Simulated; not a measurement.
**C₂H₇AlN radical: a spread of methods and bases**

Aim: run C₂H₇AlN radical under a spread of inputs, and see what each costs and gives.

Method: the settings change from run to run; program: unnamed code, Gaussian basis.

1 further run of the same task is left out (it didn't finish). Runs told in other sessions of the task aren't counted.

**1. The molecule**

An earlier PBE0-D4 in a triple-zeta def2 set relaxation fixed the geometry.

SMILES `[CH2][Al]([CH3])[NH2]`, 11 atoms, charge 0, spin multiplicity 2.

Atoms are counted from 1 here; the program's logs count them from 0.

Bond lengths: C1–Al2 1.927 Å, C1–H5 1.089 Å, C1–H6 1.089 Å, Al2–C3 1.951 Å, Al2–N4 1.774 Å, C3–H7 1.095 Å, C3–H8 1.093 Å, C3–H9 1.094 Å, N4–H10 1.007 Å, N4–H11 1.007 Å. Angles: Al2–C1–H5 124.5°, Al2–C1–H6 124.1°, H5–C1–H6 111.4°, C1–Al2–C3 123.2°, C1–Al2–N4 117.2°, C3–Al2–N4 119.6°, Al2–C3–H7 111.1°, Al2–C3–H8 112.4°, Al2–C3–H9 111.5°, H7–C3–H8 107.3°, H7–C3–H9 106.6°, H8–C3–H9 107.7°, Al2–N4–H10 125.1°, Al2–N4–H11 125.0°, H10–N4–H11 109.9°.

Geometry (Å):

```xyz
11
charge 0, multiplicity 2
C    -1.3114    1.4964   -0.2413
Al   -0.0205    0.0677   -0.1622
C     0.4637   -0.8441    1.4931
N     0.7399   -0.4220   -1.6878
H    -1.6039    2.0130   -1.1548
H    -1.8411    1.8901    0.6251
H    -0.3532   -1.4834    1.8439
H     1.3463   -1.4785    1.3766
H     0.6699   -0.1315    2.2974
H     0.5442   -0.0167   -2.5886
H     1.4315   -1.1479   -1.7809
```

**2. BLYP/cc-pVTZ**

Set apart from the defaults: atoms shaken by 0.08 Å, a grid of angular degree 23, the search for lower states set to full.

in.yaml

```yaml
crystal:
  periodic: [false, false, false]
  atoms:
    - {symbol: C, position_ang: [-1.383163, 1.474667, -0.227127]}
    - {symbol: Al, position_ang: [-0.013205, 0.066220, -0.114672]}
    - {symbol: C, position_ang: [0.341234, -0.874586, 1.526702]}
    - {symbol: N, position_ang: [0.816745, -0.258989, -1.644429]}
    - {symbol: H, position_ang: [-1.570051, 1.969045, -1.177344]}
    - {symbol: H, position_ang: [-1.800544, 1.968531, 0.588630]}
    - {symbol: H, position_ang: [-0.365758, -1.459956, 1.810406]}
    - {symbol: H, position_ang: [1.353746, -1.507730, 1.454676]}
    - {symbol: H, position_ang: [0.592843, -0.095227, 2.342074]}
    - {symbol: H, position_ang: [0.573144, 0.082055, -2.568811]}
    - {symbol: H, position_ang: [1.414887, -1.173970, -1.862990]}
basis:
  gaussian: {orbitals: cc-pVTZ, final_grid: {core_spheres: 8, valence_spheres: 7, degree: 23}}
magnetization: {spin_polarized: true, initial_magnetization: 1}
hamiltonian: {xc: {name: BLYP}}
scf: {lower_state_search: full}
```

Launch:

```
dft run in.yaml --threads 4 --pin off --events-out ev --progress --plain --max-ram 10444MiB
```

Log:

```text
Functional definition: BLYP
  name "BLYP"
  cite "Becke, Phys. Rev. A 38, 3098 (1988) doi:10.1103/PhysRevA.38.3098"
  cite "Lee, Yang & Parr, Phys. Rev. B 37, 785 (1988) doi:10.1103/PhysRevB.37.785"
  parameter beta = 0.0042
  parameter a = 0.04918
  parameter b = 0.132
  parameter c = 0.2533
  parameter d = 0.349
  exchange = b88_x(beta = beta)
  correlation = lyp_c(a = a, b = b, c = c, d = d)
1196 factors; their error is unknown
mean field evaluation 1: about -10248.1016 eV, gradient 7.9e1 eV
mean field evaluation 2: about -10187.9475 eV, gradient 1.2e2 eV
mean field evaluation 4: about -10272.9299 eV, gradient 1.5e1 eV
mean field evaluation 8: about -10274.0306 eV, gradient 2.9e-1 eV
mean field evaluation 16: about -10274.0073 eV, gradient 2.8e-4 eV
mean field evaluation 32: about -10227.0740 eV, gradient 6.3e1 eV
mean field evaluation 64: about -10274.0073 eV, gradient 4.3e-3 eV
mean field evaluation 96: about -10273.1005 eV, gradient 1.1e1 eV
mean field -10274.00730995 eV, -377.5628046685 hartree, gradient 2.2e-5 eV, S^2 0.752797; 3 other end points of the search recorded, 0 dependent functions left out
reference -10274.00763490 eV, -377.5628166102 hartree; 20, 19 occupied and 202, 203 virtual orbitals, 1196 factors
Total energy: -10274.00763490 eV, -377.5628166102 hartree
```

It took 6.5 s on 4 threads of Arm Neoverse V1, shared host; peak memory 0.59 GiB.

⟨S²⟩ 0.753.

**3. B2PLYP/def2-TZVPP**

This run has atoms shaken by 0.15 Å.

in.yaml

```yaml
crystal:
  periodic: [false, false, false]
  atoms:
    - {symbol: C, position_ang: [-1.357822, 1.653681, -0.391159]}
    - {symbol: Al, position_ang: [0.069668, -0.049200, -0.066040]}
    - {symbol: C, position_ang: [0.617407, -1.146825, 1.640723]}
    - {symbol: N, position_ang: [0.616997, -0.530324, -1.651789]}
    - {symbol: H, position_ang: [-1.701511, 1.976827, -1.250228]}
    - {symbol: H, position_ang: [-1.836421, 2.062231, 0.466735]}
    - {symbol: H, position_ang: [-0.777861, -1.647618, 1.719630]}
    - {symbol: H, position_ang: [1.438731, -1.305218, 1.412170]}
    - {symbol: H, position_ang: [0.706381, -0.015480, 2.407929]}
    - {symbol: H, position_ang: [0.538542, -0.125232, -2.597841]}
    - {symbol: H, position_ang: [1.586335, -1.239969, -1.680863]}
basis:
  gaussian: {orbitals: def2-TZVPP}
magnetization: {spin_polarized: true, initial_magnetization: 1}
hamiltonian: {xc: {name: B2PLYP}}
```

Launched as before.

Log (excerpt; [...] marks lines left out):

```text
Functional definition: B2PLYP
  name "B2PLYP"
  cite "Grimme, J. Chem. Phys. 124, 034108 (2006) doi:10.1063/1.2148954"
  cite "Becke, Phys. Rev. A 38, 3098 (1988) doi:10.1103/PhysRevA.38.3098"
  cite "Lee, Yang & Parr, Phys. Rev. B 37, 785 (1988) doi:10.1103/PhysRevB.37.785"
[...]
1348 factors; integrals over basis functions are off by at most 1.0e-3 eV
[...]
mean field -10258.44020623 eV, -376.9907241585 hartree, gradient 6.8e-6 eV, S^2 0.757100; 0 other end points of the search recorded, 0 dependent functions left out
8 core orbitals not correlated: weight in the atoms' cores, before any rotation towards them, 1.000 or more for the frozen orbitals, at most 0.000 for the correlated occupied ones
reference -10258.44039436 eV, -376.9907310722 hartree; 12, 11 occupied and 213, 214 virtual orbitals, 1348 factors
second order -21.26125924 eV of doubles, -0.00000000 eV of singles
Total energy: -10264.18093436 eV, -377.2016920260 hartree
```

Run time: 7 s. Hardware: 4 threads of Arm Neoverse V1, shared host; peak memory 0.62 GiB.

⟨S²⟩ 0.757.

**4. CAM-B3LYP/aug-pcseg-2**

This run has atoms shaken by 0.15 Å, density fitting with cc-pVTZ-jkfit.

in.yaml

```yaml
crystal:
  periodic: [false, false, false]
  atoms:
    - {symbol: C, position_ang: [-1.258795, 1.513163, -0.062029]}
    - {symbol: Al, position_ang: [0.089150, 0.210357, -0.119326]}
    - {symbol: C, position_ang: [0.511601, -0.973686, 1.277482]}
    - {symbol: N, position_ang: [0.683848, -0.311552, -1.411415]}
    - {symbol: H, position_ang: [-1.614545, 1.898154, -1.162874]}
    - {symbol: H, position_ang: [-1.691857, 2.010168, 0.621386]}
    - {symbol: H, position_ang: [-0.437872, -1.519024, 1.955386]}
    - {symbol: H, position_ang: [1.077183, -1.362664, 1.230886]}
    - {symbol: H, position_ang: [0.822574, 0.086800, 2.101670]}
    - {symbol: H, position_ang: [0.482722, 0.081643, -2.452800]}
    - {symbol: H, position_ang: [1.509343, -1.186683, -1.465505]}
basis:
  gaussian: {orbitals: aug-pcseg-2, fitting: {mean_field: cc-pVTZ-jkfit}}
magnetization: {spin_polarized: true, initial_magnetization: 1}
hamiltonian: {xc: {name: CAM-B3LYP}}
```

The command is unchanged.

Log (excerpt; [...] marks lines left out):

```text
Functional definition: CAM-B3LYP
  name "CAM-B3LYP"
  cite "Yanai, Tew & Handy, Chem. Phys. Lett. 393, 51 (2004) doi:10.1016/j.cplett.2004.06.011"
  cite "Iikura, Tsuneda, Yanai & Hirao, J. Chem. Phys. 115, 3540 (2001) doi:10.1063/1.1383587"
  cite "Becke, Phys. Rev. A 38, 3098 (1988) doi:10.1103/PhysRevA.38.3098"
  cite "Lee, Yang & Parr, Phys. Rev. B 37, 785 (1988) doi:10.1103/PhysRevB.37.785"
  cite "Vosko, Wilk & Nusair, Can. J. Phys. 58, 1200 (1980) doi:10.1139/p80-159"
[...]
  # Exact exchange under (alpha + beta erf(omega r))/r, Becke's under what is left of 1/r.
[...]
568 factors; integrals over basis functions are off by at most 8.0e-1 eV
568 factors; integrals over basis functions are off by at most 4.4e-2 eV
[...]
mean field -10264.22497727 eV, -377.2033105732 hartree, gradient 4.2e-5 eV, S^2 0.753251; 0 other end points of the search recorded, 0 dependent functions left out
reference -10264.22514943 eV, -377.2033168999 hartree; 20, 19 occupied and 329, 330 virtual orbitals, 568 factors
Total energy: -10264.22514943 eV, -377.2033168999 hartree
```

Run time: 12 s. Hardware: 4 threads of Arm Neoverse V1, shared host; peak memory 1.2 GiB.

⟨S²⟩ 0.753.

**5. PBE0/aug-pcseg-2**

Options: D3(BJ) dispersion, high accuracy.

in.yaml

```yaml
crystal:
  periodic: [false, false, false]
  atoms:
    - {symbol: C, position_ang: [-1.311350, 1.496363, -0.241348]}
    - {symbol: Al, position_ang: [-0.020529, 0.067679, -0.162172]}
    - {symbol: C, position_ang: [0.463702, -0.844136, 1.493120]}
    - {symbol: N, position_ang: [0.739917, -0.421987, -1.687840]}
    - {symbol: H, position_ang: [-1.603931, 2.013034, -1.154812]}
    - {symbol: H, position_ang: [-1.841112, 1.890128, 0.625132]}
    - {symbol: H, position_ang: [-0.353222, -1.483359, 1.843899]}
    - {symbol: H, position_ang: [1.346267, -1.478479, 1.376636]}
    - {symbol: H, position_ang: [0.669935, -0.131523, 2.297426]}
    - {symbol: H, position_ang: [0.544152, -0.016733, -2.588639]}
    - {symbol: H, position_ang: [1.431473, -1.147887, -1.780901]}
basis:
  gaussian: {orbitals: aug-pcseg-2}
magnetization: {spin_polarized: true, initial_magnetization: 1}
hamiltonian: {xc: {name: PBE0}, dispersion: d3bj}
accuracy: high
output: {forces: true}
```

Same command.

Log (excerpt; [...] marks lines left out):

```text
Functional definition: PBE0
  name "PBE0"
  cite "Adamo & Barone, J. Chem. Phys. 110, 6158 (1999) doi:10.1063/1.478522"
  cite "Perdew, Burke & Ernzerhof, Phys. Rev. Lett. 77, 3865 (1996) doi:10.1103/PhysRevLett.77.3865"
  parent pbe
[...]
5325 factors; integrals over basis functions are off by at most 3.6e-9 eV
[...]
mean field -10269.21863391 eV, -377.3868240697 hartree, gradient 5.1e-8 eV, S^2 0.754099; 0 other end points of the search recorded, 0 dependent functions left out
[...]
reference -10269.21864057 eV, -377.3868243145 hartree; 20, 19 occupied and 329, 330 virtual orbitals, 5325 factors
Total energy: -10269.37862557 eV, -377.3927036549 hartree
Atom 0 at    -1.311350     1.496363    -0.241348 Å, force    -0.017724     0.017299    -0.003303 eV/Å
Atom 1 at    -0.020529     0.067679    -0.162172 Å, force    -0.008023     0.003612     0.027209 eV/Å
Atom 2 at     0.463702    -0.844136     1.493120 Å, force     0.001747    -0.003448     0.003887 eV/Å
Atom 3 at     0.739917    -0.421987    -1.687840 Å, force     0.009751    -0.005415    -0.015670 eV/Å
Atom 4 at    -1.603931     2.013034    -1.154812 Å, force     0.008146    -0.013775     0.022081 eV/Å
Atom 5 at    -1.841112     1.890128     0.625132 Å, force     0.015393    -0.012866    -0.021019 eV/Å
Atom 6 at    -0.353222    -1.483359     1.843899 Å, force     0.018891     0.016266    -0.006636 eV/Å
Atom 7 at     1.346267    -1.478479     1.376636 Å, force    -0.020317     0.012590     0.004258 eV/Å
Atom 8 at     0.669935    -0.131523     2.297426 Å, force    -0.003367    -0.017308    -0.016863 eV/Å
Atom 9 at     0.544152    -0.016733    -2.588639 Å, force     0.013773    -0.016516     0.016625 eV/Å
Atom 10 at     1.431473    -1.147887    -1.780901 Å, force    -0.018270     0.019561    -0.010569 eV/Å
Dipole moment:     0.038811    -0.022606    -0.092036 e Å
```

It took 61 s on 4 threads of Arm Neoverse V1, shared host; peak memory 4.3 GiB.

Largest force 0.029 eV/Å, dipole 0.49 D, ⟨S²⟩ 0.754.

**6. wB97/cc-pVDZ**

Options: restricted open-shell orbitals, relativity set to scalar.

in.yaml: that of step 5 with these lines changed.

```diff
@@ -15,6 +15,4 @@
 basis:
-  gaussian: {orbitals: aug-pcseg-2}
-magnetization: {spin_polarized: true, initial_magnetization: 1}
-hamiltonian: {xc: {name: PBE0}, dispersion: d3bj}
-accuracy: high
-output: {forces: true}
+  gaussian: {orbitals: cc-pVDZ}
+magnetization: {spin_polarized: false, initial_magnetization: 1}
+hamiltonian: {xc: {name: wB97}, pseudopotentials: {relativity: scalar}}
```

The command is unchanged.

Log (excerpt; [...] marks lines left out):

```text
Functional definition: wB97
  name "wB97"
  cite "Chai & Head-Gordon, J. Chem. Phys. 128, 084106 (2008) doi:10.1063/1.2834918"
  cite "Becke, J. Chem. Phys. 107, 8554 (1997) doi:10.1063/1.475007"
[...]
  # The coefficients of nought are those of the uniform gas.
[...]
      + integral(e_c_pw_opposite_spin*poly(b97_u_opposite, 1, cos1, cos2, cos3, cos4))
1217 factors; their error is unknown
410 factors; integrals over basis functions are off by at most 2.0e-5 eV
[...]
mean field -10285.90962004 eV, -378.0002064965 hartree, gradient 2.2e-5 eV, S^2 0.750000; 0 other end points of the search recorded, 0 dependent functions left out
reference -10285.90960909 eV, -378.0002060941 hartree; 20, 19 occupied and 75, 76 virtual orbitals, 1217 factors
Total energy: -10285.90960909 eV, -378.0002060941 hartree
Relativity: scalar
```

Run time: 4.2 s. Hardware: 4 threads of Arm Neoverse V1, shared host; peak memory 0.31 GiB.

(Continued in part 2 of 2.)
